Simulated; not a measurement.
# C₂H₂BrClSe: a spread of methods and bases

How do the results and run time of C₂H₂BrClSe respond when the settings are drawn wide?

Computed with an electronic-structure code, Gaussian basis. Level: the settings change from run to run.

**1. The relaxed structure**

The geometry comes from an earlier relaxation with PBE0-D4 in a triple-zeta def2 set; it is a stationary point, not always the lowest conformer.

SMILES `ClC(=[Se])CBr`, 7 atoms, charge 0, spin multiplicity 1.

Atoms are counted from 1 here; the program's logs count them from 0.

Bond lengths: Cl1–C2 1.717 Å, C2–Se3 1.752 Å, C2–C4 1.487 Å, C4–Br5 1.949 Å, C4–H6 1.085 Å, C4–H7 1.090 Å. Angles: Cl1–C2–Se3 123.1°, Cl1–C2–C4 113.5°, Se3–C2–C4 123.4°, C2–C4–Br5 110.9°, C2–C4–H6 110.6°, C2–C4–H7 111.3°, Br5–C4–H6 106.6°, Br5–C4–H7 105.8°, H6–C4–H7 111.5°.

**2. wB97M-V/6-31G***

Options: the search for lower states set to off.

in.yaml reads:

```yaml
crystal:
  periodic: [false, false, false]
  atoms:
    - {symbol: Cl, position_ang: [-1.394306, -1.593475, 0.316712]}
    - {symbol: C, position_ang: [0.116363, -0.824322, 0.045321]}
    - {symbol: Se, position_ang: [1.596515, -1.707627, -0.270638]}
    - {symbol: C, position_ang: [0.052701, 0.657899, 0.139154]}
    - {symbol: Br, position_ang: [-0.940737, 1.406153, -1.361596]}
    - {symbol: H, position_ang: [1.048690, 1.085803, 0.095515]}
    - {symbol: H, position_ang: [-0.479227, 0.975569, 1.035521]}
basis:
  gaussian: {orbitals: "6-31G*"}
hamiltonian: {xc: {name: wB97M-V}}
scf: {lower_state_search: off}
```

Started as:

```sh
> dft run in.yaml --threads 2 --pin off --events-out ev --progress --plain --max-ram 22528MiB --backend cpu
```

The program printed:

```text
Functional definition: wB97M-V
  name "wB97M-V"
  cite "Mardirossian & Head-Gordon, J. Chem. Phys. 144, 214110 (2016) doi:10.1063/1.4952647"
  cite "Becke, J. Chem. Phys. 107, 8554 (1997) doi:10.1063/1.475007"
  cite "Vydrov & Van Voorhis, J. Chem. Phys. 133, 244103 (2010) doi:10.1063/1.3521275"
  # Of w^i u^j: cxij and so on, Table III.
  parameter omega = 0.3/bohr
  parameter cx = 0.15
  parameter cx01 = 1.007
  parameter cx10 = 0.259
  parameter css00 = 0.443
  parameter css04 = -1.437
  parameter css10 = -4.535
  parameter css20 = -3.390
  parameter css43 = 4.278
  parameter cos00 = 1.000
  parameter cos10 = 1.358
  parameter cos20 = 2.924
  parameter cos21 = -8.812
  parameter cos60 = -1.390
  parameter cos61 = 9.142
  parameter b = 6.0
  parameter c = 0.01
  gx(w, u) = 1 - cx + cx01*u + cx10*w
  gss(w, u) = css00 + css04*u^4 + css10*w + css20*w^2 + css43*w^4*u^3
  gos(w, u) = cos00 + cos10*w + (cos20 + cos21*u)*w^2 + (cos60 + cos61*u)*w^6
  exchange = spin_sum(e_x_unif_sr(omega)*gx(b97_w, b97_u_x)) + cx*exact_x_sr(omega) + exact_x_lr(omega)
  correlation = spin_sum(e_c_pw_mod_same_spin*gss(b97_w, b97_u_same))
      + integral(e_c_pw_mod_opposite_spin*gos(b97_w_opposite, b97_u_opposite)) + vv10(b, c)
these checks for a lower state are left out or cut short: stability, starts, cluster_reference, orbital_swaps, neighbouring_geometries, increment
1182 factors; integrals over basis functions are off by at most 6.2e-4 eV
239 factors; integrals over basis functions are off by at most 9.3e-6 eV
mean field evaluation 1: about -149997.5009 eV, gradient 2.0e1 eV
mean field evaluation 2: about -149997.3615 eV, gradient 2.4e1 eV
mean field evaluation 4: about -149998.6888 eV, gradient 1.3e0 eV
mean field evaluation 8: about -149998.7373 eV, gradient 6.4e-2 eV
mean field evaluation 16: about -149998.7374 eV, gradient 2.3e-4 eV
mean field -149998.73737033 eV, -5512.3519255638 hartree, gradient 7.9e-6 eV, S^2 0.000000; 0 other end points of the search recorded, 0 dependent functions left out
reference -149998.73740848 eV, -5512.3519269657 hartree; 50, 50 occupied and 73, 73 virtual orbitals, 1182 factors
Total energy: -149998.73740848 eV, -5512.3519269657 hartree
Checks for a lower state left out: stability, starts, cluster_reference, orbital_swaps, neighbouring_geometries, increment
```

Wall time 7.5 s (2 threads of AMD EPYC 7R13, shared host).

**3. LC-wPBE/aug-cc-pVDZ**

This run has charge +1, multiplicity 2, restricted open-shell orbitals.

Changes to in.yaml since step 2:

```diff
@@ -11,4 +11,6 @@
 basis:
-  gaussian: {orbitals: "6-31G*"}
-hamiltonian: {xc: {name: wB97M-V}}
-scf: {lower_state_search: off}
+  gaussian: {orbitals: aug-cc-pVDZ}
+total_charge: 1
+magnetization: {spin_polarized: false, initial_magnetization: 1}
+hamiltonian: {xc: {name: LC-wPBE}}
+output: {forces: true}
```

The command is unchanged.

The program printed:

```text
Functional definition: LC-wPBE
  name "LC-wPBE"
  cite "Vydrov & Scuseria, J. Chem. Phys. 125, 234109 (2006) doi:10.1063/1.2409292"
  cite "Heyd & Scuseria, J. Chem. Phys. 120, 7274 (2004) doi:10.1063/1.1668634"
  cite "Ernzerhof & Perdew, J. Chem. Phys. 109, 3313 (1998) doi:10.1063/1.476928"
  cite "Perdew, Burke & Ernzerhof, Phys. Rev. Lett. 77, 3865 (1996) doi:10.1103/PhysRevLett.77.3865"
  parent pbe
  parameter omega = 0.4/bohr
  exchange = pbe_x_sr(omega) + exact_x_lr(omega)
  correlation = pbe_c
1797 factors; their error is unknown
725 factors; integrals over basis functions are off by at most 2.5e-5 eV
mean field evaluation 1: about -149984.8595 eV, gradient 4.4e1 eV
mean field evaluation 2: about -149976.8010 eV, gradient 6.2e1 eV
mean field evaluation 4: about -149990.4007 eV, gradient 5.5e0 eV
mean field evaluation 8: about -149990.5747 eV, gradient 1.4e-1 eV
mean field evaluation 16: about -149990.5218 eV, gradient 2.0e-3 eV
mean field evaluation 32: about -149990.4236 eV, gradient 1.8e0 eV
mean field -149990.52176091 eV, -5512.0500074863 hartree, gradient 3.0e-5 eV, S^2 0.750000; 2 other end points of the search recorded, 0 dependent functions left out
the calculation of the forces begins
reference -149990.52176092 eV, -5512.0500074866 hartree; 50, 49 occupied and 113, 114 virtual orbitals, 1797 factors
Total energy: -149990.52176092 eV, -5512.0500074866 hartree
Atom 0 at    -1.394306    -1.593475     0.316712 Å, force     1.320135     0.082316    -0.277127 eV/Å
Atom 1 at     0.116363    -0.824322     0.045321 Å, force    -2.263819     0.182908     0.419270 eV/Å
Atom 2 at     1.596515    -1.707627    -0.270638 Å, force     0.259617    -0.336765    -0.109524 eV/Å
Atom 3 at     0.052701     0.657899     0.139154 Å, force     0.115359     0.403069    -0.749402 eV/Å
Atom 4 at    -0.940737     1.406153    -1.361596 Å, force     0.288709    -0.428178     0.331156 eV/Å
Atom 5 at     1.048690     1.085803     0.095515 Å, force     0.300889     0.236131     0.098691 eV/Å
Atom 6 at    -0.479227     0.975569     1.035521 Å, force    -0.020889    -0.139480     0.286936 eV/Å
Dipole moment:     0.601287    -0.533376     0.499109 e Å
```

Run time: 19 s. Hardware: 2 threads of AMD EPYC 7R13, shared host; peak memory 0.72 GiB.

Largest force 2.310 eV/Å.

**4. PBEsol/ANO-RCC-VTZP**

This run has charge +1, multiplicity 2, a point charge of 0.50 e beside it, D4 dispersion, high accuracy.

Changes to in.yaml since step 3:

```diff
@@ -11,6 +11,7 @@
 basis:
-  gaussian: {orbitals: aug-cc-pVDZ}
+  gaussian: {orbitals: ANO-RCC-VTZP, point_charges: [{charge: 0.50, position_ang: [5.129, -0.143, 0.886]}]}
 total_charge: 1
-magnetization: {spin_polarized: false, initial_magnetization: 1}
-hamiltonian: {xc: {name: LC-wPBE}}
+magnetization: {spin_polarized: true, initial_magnetization: 1}
+hamiltonian: {xc: {name: PBEsol}, dispersion: d4}
+accuracy: high
 output: {forces: true}
```

Launched as before.

The program printed:

```text
Functional definition: PBEsol
  name "PBEsol"
  cite "Perdew et al., Phys. Rev. Lett. 100, 136406 (2008) doi:10.1103/PhysRevLett.100.136406"
  cite "Perdew, Burke & Ernzerhof, Phys. Rev. Lett. 77, 3865 (1996) doi:10.1103/PhysRevLett.77.3865"
  parent pbesol
  exchange = pbesol_x
  correlation = pbesol_c
3794 factors; integrals over basis functions are off by at most 4.4e-9 eV
mean field evaluation 1: about -151527.1127 eV, gradient 7.4e1 eV
mean field evaluation 2: about -151356.7535 eV, gradient 1.6e2 eV
mean field evaluation 4: about -151539.6486 eV, gradient 4.2e1 eV
mean field evaluation 8: about -151553.2661 eV, gradient 4.2e0 eV
mean field evaluation 16: about -151553.4335 eV, gradient 5.8e-3 eV
mean field evaluation 32: about -151553.4335 eV, gradient 7.8e-8 eV
mean field evaluation 64: about -151553.2466 eV, gradient 4.0e0 eV
mean field -151553.43347246 eV, -5569.4859535060 hartree, gradient 7.8e-8 eV, S^2 0.754631; 6 other end points of the search recorded, 0 dependent functions left out
the calculation of the forces begins
reference -151553.43347826 eV, -5569.4859537193 hartree; 50, 49 occupied and 158, 159 virtual orbitals, 3794 factors
Total energy: -151553.51438156 eV, -5569.4889268606 hartree
Relativity: scalar
Atom 0 at    -1.394306    -1.593475     0.316712 Å, force     0.913600     0.014955    -0.205227 eV/Å
Atom 1 at     0.116363    -0.824322     0.045321 Å, force    -2.078539     0.124666     0.397055 eV/Å
Atom 2 at     1.596515    -1.707627    -0.270638 Å, force     0.359943    -0.400329    -0.147466 eV/Å
Atom 3 at     0.052701     0.657899     0.139154 Å, force     0.218441    -0.027992    -0.839087 eV/Å
Atom 4 at    -0.940737     1.406153    -1.361596 Å, force     0.118291    -0.196163     0.251651 eV/Å
Atom 5 at     1.048690     1.085803     0.095515 Å, force     0.433383     0.384992     0.051611 eV/Å
Atom 6 at    -0.479227     0.975569     1.035521 Å, force    -0.213897     0.048903     0.424986 eV/Å
Dipole moment:     0.092684    -0.132262     0.313701 e Å
```

Run time: 4.9 min. Hardware: 2 threads of AMD EPYC 7R13, shared host; peak memory 1.6 GiB.

Largest force 2.120 eV/Å, ⟨S²⟩ 0.755.

**5. RPA/aug-cc-pVTZ**

Options: coordinates scaled by 0.92, high accuracy.

in.yaml reads:

```yaml
crystal:
  periodic: [false, false, false]
  atoms:
    - {symbol: Cl, position_ang: [-1.282761, -1.465997, 0.291375]}
    - {symbol: C, position_ang: [0.107054, -0.758376, 0.041696]}
    - {symbol: Se, position_ang: [1.468794, -1.571017, -0.248987]}
    - {symbol: C, position_ang: [0.048485, 0.605267, 0.128022]}
    - {symbol: Br, position_ang: [-0.865478, 1.293661, -1.252668]}
    - {symbol: H, position_ang: [0.964795, 0.998939, 0.087874]}
    - {symbol: H, position_ang: [-0.440889, 0.897523, 0.952680]}
basis:
  gaussian: {orbitals: aug-cc-pVTZ}
hamiltonian: {xc: {name: HF}}
correlation: {method: rpa}
accuracy: high
```

Started as:

```sh
> dft run in.yaml --threads 2 --pin off --events-out ev --progress --plain --max-ram 22528MiB --backend cuda --devices 0, --max-vram 18GiB
```

The program printed:

```text
Functional definition: HF
  name "HF"
  cite "Fock, Z. Phys. 61, 126 (1930) doi:10.1007/BF01340294"
  parent pbe
  exchange = exact_x
  correlation = 0
4403 factors; integrals over basis functions are off by at most 4.3e-9 eV
mean field evaluation 1: about -149896.9596 eV, gradient 2.5e1 eV
mean field evaluation 2: about -149897.2734 eV, gradient 2.5e1 eV
mean field evaluation 4: about -149899.0445 eV, gradient 3.8e0 eV
mean field evaluation 8: about -149899.0957 eV, gradient 1.5e-1 eV
mean field evaluation 16: about -149899.0960 eV, gradient 3.0e-8 eV
mean field -149899.09595606 eV, -5508.6901711287 hartree, gradient 3.0e-8 eV, S^2 0.000000; 0 other end points of the search recorded, 0 dependent functions left out; unrestricted orbitals would lower it
25 core orbitals not correlated: weight in the atoms' cores, before any rotation towards them, 1.000 or more for the frozen orbitals, at most 0.000 for the correlated occupied ones
reference -149899.09595606 eV, -5508.6901711287 hartree; 25, 25 occupied and 256, 256 virtual orbitals, 4403 factors
Total energy: -149929.81777681 eV, -5509.8191772174 hartree
```

It took 10 s on 1 × H100 (card shared with other runs) with 2 threads of AMD EPYC 7R13, shared host; peak host memory 2.7 GiB.

**6. BLYP/def2-TZVP**

This run has finite nuclei, a point charge of 2.00 e beside it, D4 dispersion.

in.yaml reads:

```yaml
crystal:
  periodic: [false, false, false]
  atoms:
    - {symbol: Cl, position_ang: [-1.394306, -1.593475, 0.316712]}
    - {symbol: C, position_ang: [0.116363, -0.824322, 0.045321]}
    - {symbol: Se, position_ang: [1.596515, -1.707627, -0.270638]}
    - {symbol: C, position_ang: [0.052701, 0.657899, 0.139154]}
    - {symbol: Br, position_ang: [-0.940737, 1.406153, -1.361596]}
    - {symbol: H, position_ang: [1.048690, 1.085803, 0.095515]}
    - {symbol: H, position_ang: [-0.479227, 0.975569, 1.035521]}
basis:
  gaussian: {orbitals: def2-TZVP, nuclear_model: gaussian, point_charges: [{charge: 2.00, position_ang: [4.449, 0.484, 0.023]}]}
hamiltonian: {xc: {name: BLYP}, dispersion: d4}
```

Started as:

```sh
> dft run in.yaml --threads 2 --pin off --events-out ev --progress --plain --max-ram 22528MiB --backend cpu
```

The program printed:

```text
Functional definition: BLYP
  name "BLYP"
  cite "Becke, Phys. Rev. A 38, 3098 (1988) doi:10.1103/PhysRevA.38.3098"
  cite "Lee, Yang & Parr, Phys. Rev. B 37, 785 (1988) doi:10.1103/PhysRevB.37.785"
  parameter beta = 0.0042
  parameter a = 0.04918
  parameter b = 0.132
  parameter c = 0.2533
  parameter d = 0.349
  exchange = b88_x(beta = beta)
  correlation = lyp_c(a = a, b = b, c = c, d = d)
1467 factors; their error is unknown
mean field evaluation 1: about -150008.7991 eV, gradient 8.7e1 eV
mean field evaluation 2: about -149942.7741 eV, gradient 1.7e2 eV
mean field evaluation 4: about -150020.8944 eV, gradient 4.6e1 eV
mean field evaluation 8: about -150027.3380 eV, gradient 1.7e-1 eV
mean field evaluation 16: about -150027.2710 eV, gradient 6.5e-4 eV
mean field -150027.27095666 eV, -5513.4005155204 hartree, gradient 4.8e-5 eV, S^2 0.000000; 0 other end points of the search recorded, 0 dependent functions left out
reference -150027.27129649 eV, -5513.4005280092 hartree; 50, 50 occupied and 157, 157 virtual orbitals, 1467 factors
Total energy: -150027.83749172 eV, -5513.4213353001 hartree
```

Run time: 2.9 s. Hardware: 2 threads of AMD EPYC 7R13, shared host.

**7. BHLYP/aug-pcseg-2**

This run has multiplicity 3, atoms shaken by 0.08 Å, relativity set to none.

in.yaml reads:

```yaml
crystal:
  periodic: [false, false, false]
  atoms:
    - {symbol: Cl, position_ang: [-1.592773, -1.645525, 0.277961]}
    - {symbol: C, position_ang: [0.077039, -0.852824, -0.125590]}
    - {symbol: Se, position_ang: [1.605032, -1.853934, -0.265142]}
    - {symbol: C, position_ang: [0.069169, 0.718005, 0.141694]}
    - {symbol: Br, position_ang: [-0.881414, 1.437798, -1.334148]}
    - {symbol: H, position_ang: [1.008323, 1.062470, 0.078795]}
    - {symbol: H, position_ang: [-0.482299, 1.045562, 1.125017]}
basis:
  gaussian: {orbitals: aug-pcseg-2}
magnetization: {spin_polarized: true, initial_magnetization: 2}
hamiltonian: {xc: {name: BHLYP}, pseudopotentials: {relativity: none}}
output: {forces: true}
```

Started as:

```sh
> dft run in.yaml --threads 2 --pin off --events-out ev --progress --plain --max-ram 22528MiB --backend cuda --devices 0, --max-vram 18GiB
```

The program printed:

```text
Functional definition: BHLYP
  name "BHLYP"
  cite "Becke, J. Chem. Phys. 98, 1372 (1993) doi:10.1063/1.464304"
  cite "Becke, Phys. Rev. A 38, 3098 (1988) doi:10.1103/PhysRevA.38.3098"
  cite "Lee, Yang & Parr, Phys. Rev. B 37, 785 (1988) doi:10.1103/PhysRevB.37.785"
  parameter a = 0.5
  exchange = (1 - a)*b88_x + a*exact_x
  correlation = lyp_c
1965 factors; their error is unknown
mean field evaluation 1: about -150017.6924 eV, gradient 2.7e1 eV
mean field evaluation 2: about -150015.2273 eV, gradient 3.5e1 eV
mean field evaluation 4: about -150021.6694 eV, gradient 2.6e0 eV
mean field evaluation 8: about -150021.7260 eV, gradient 1.4e-1 eV
mean field evaluation 16: about -150023.4497 eV, gradient 3.0e-3 eV
mean field evaluation 32: about -150023.4497 eV, gradient 3.2e-5 eV
mean field -150023.44973920 eV, -5513.2600883692 hartree, gradient 3.2e-5 eV, S^2 2.013182; 2 other end points of the search recorded, 0 dependent functions left out
the calculation of the forces begins
reference -150023.44994119 eV, -5513.2600957919 hartree; 51, 49 occupied and 255, 257 virtual orbitals, 1965 factors
Total energy: -150023.44994119 eV, -5513.2600957919 hartree
Atom 0 at    -1.592773    -1.645525     0.277961 Å, force     2.558862     0.806706    -0.503512 eV/Å
Atom 1 at     0.077039    -0.852824    -0.125590 Å, force    -2.733544     1.860566     1.379470 eV/Å
Atom 2 at     1.605032    -1.853934    -0.265142 Å, force     0.103598    -0.319744     0.138770 eV/Å
Atom 3 at     0.069169     0.718005     0.141694 Å, force    -3.785529    -3.498301     1.810853 eV/Å
Atom 4 at    -0.881414     1.437798    -1.334148 Å, force    -0.580516     0.862419    -0.755206 eV/Å
Atom 5 at     1.008323     1.062470     0.078795 Å, force     3.075005     1.249847     0.080163 eV/Å
Atom 6 at    -0.482299     1.045562     1.125017 Å, force     1.362125    -0.961493    -2.150539 eV/Å
Dipole moment:     0.441949     0.049293     0.222493 e Å
```

It took 6.5 s on 1 × H100 (card shared with other runs) with 2 threads of AMD EPYC 7R13, shared host; peak host memory 1.1 GiB.

Largest force 5.463 eV/Å, dipole 2.39 D, ⟨S²⟩ 2.013.

**8. r2SCANh/aug-cc-pVDZ**

This run has charge -1, multiplicity 2, restricted open-shell orbitals, D3(BJ) with three-body dispersion.

in.yaml reads:

```yaml
crystal:
  periodic: [false, false, false]
  atoms:
    - {symbol: Cl, position_ang: [-1.394306, -1.593475, 0.316712]}
    - {symbol: C, position_ang: [0.116363, -0.824322, 0.045321]}
    - {symbol: Se, position_ang: [1.596515, -1.707627, -0.270638]}
    - {symbol: C, position_ang: [0.052701, 0.657899, 0.139154]}
    - {symbol: Br, position_ang: [-0.940737, 1.406153, -1.361596]}
    - {symbol: H, position_ang: [1.048690, 1.085803, 0.095515]}
    - {symbol: H, position_ang: [-0.479227, 0.975569, 1.035521]}
basis:
  gaussian: {orbitals: aug-cc-pVDZ}
total_charge: -1
magnetization: {spin_polarized: false, initial_magnetization: 1}
hamiltonian: {xc: {name: r2SCANh}, dispersion: d3bjatm}
output: {forces: true}
```

Started as:

```sh
> dft run in.yaml --threads 2 --pin off --events-out ev --progress --plain --max-ram 22528MiB --backend cpu
```

The program printed:

```text
Functional definition: r2SCANh
  name "r2SCANh"
  cite "Bursch, Neugebauer, Ehlert & Grimme, J. Chem. Phys. 156, 134105 (2022) doi:10.1063/5.0086040"
  cite "Furness, Kaplan, Ning, Perdew & Sun, J. Phys. Chem. Lett. 11, 8208 (2020) doi:10.1021/acs.jpclett.0c02405"
  cite "Furness, Kaplan, Ning, Perdew & Sun, J. Phys. Chem. Lett. 11, 9248 (2020) doi:10.1021/acs.jpclett.0c03077"
  parent r2scan
  parameter a = 0.1
  parameter k0 = 0.174
  parameter k1 = 0.065
  parameter a1 = 4.9479
  exchange = (1 - a)*r2scan_x(k0 = k0, k1 = k1, a1 = a1) + a*exact_x
  correlation = r2scan_c
1714 factors; integrals over basis functions are off by at most 7.6e-4 eV
mean field evaluation 1: about -150018.5010 eV, gradient 3.6e1 eV
mean field evaluation 2: about -150018.5001 eV, gradient 3.6e1 eV
mean field evaluation 4: about -150020.9375 eV, gradient 2.0e1 eV
mean field evaluation 8: about -150022.0411 eV, gradient 4.7e-1 eV
mean field evaluation 16: about -150022.0410 eV, gradient 1.0e-3 eV
mean field -150022.04099908 eV, -5513.2083181245 hartree, gradient 5.6e-5 eV, S^2 0.750000; 0 other end points of the search recorded, 0 dependent functions left out
the calculation of the forces begins
reference -150022.04103944 eV, -5513.2083196076 hartree; 51, 50 occupied and 112, 113 virtual orbitals, 1714 factors
Total energy: -150022.11565864 eV, -5513.2110618127 hartree
Atom 0 at    -1.394306    -1.593475     0.316712 Å, force    -1.392208    -0.661544     0.270529 eV/Å
Atom 1 at     0.116363    -0.824322     0.045321 Å, force    -0.280139     2.637118     0.606520 eV/Å
Atom 2 at     1.596515    -1.707627    -0.270638 Å, force     2.163036    -1.413107    -0.559586 eV/Å
Atom 3 at     0.052701     0.657899     0.139154 Å, force     0.551047    -2.058693     1.069251 eV/Å
Atom 4 at    -0.940737     1.406153    -1.361596 Å, force    -0.950255     1.141256    -1.404145 eV/Å
Atom 5 at     1.048690     1.085803     0.095515 Å, force     0.177608     0.059817    -0.064846 eV/Å
Atom 6 at    -0.479227     0.975569     1.035521 Å, force    -0.269089     0.295154     0.082276 eV/Å
Dipole moment:    -0.325141     0.612144     0.098151 e Å
```

Wall time 20 s (2 threads of AMD EPYC 7R13, shared host); peak memory 0.98 GiB.

Largest force 2.720 eV/Å.

[end of part 1 of 2]
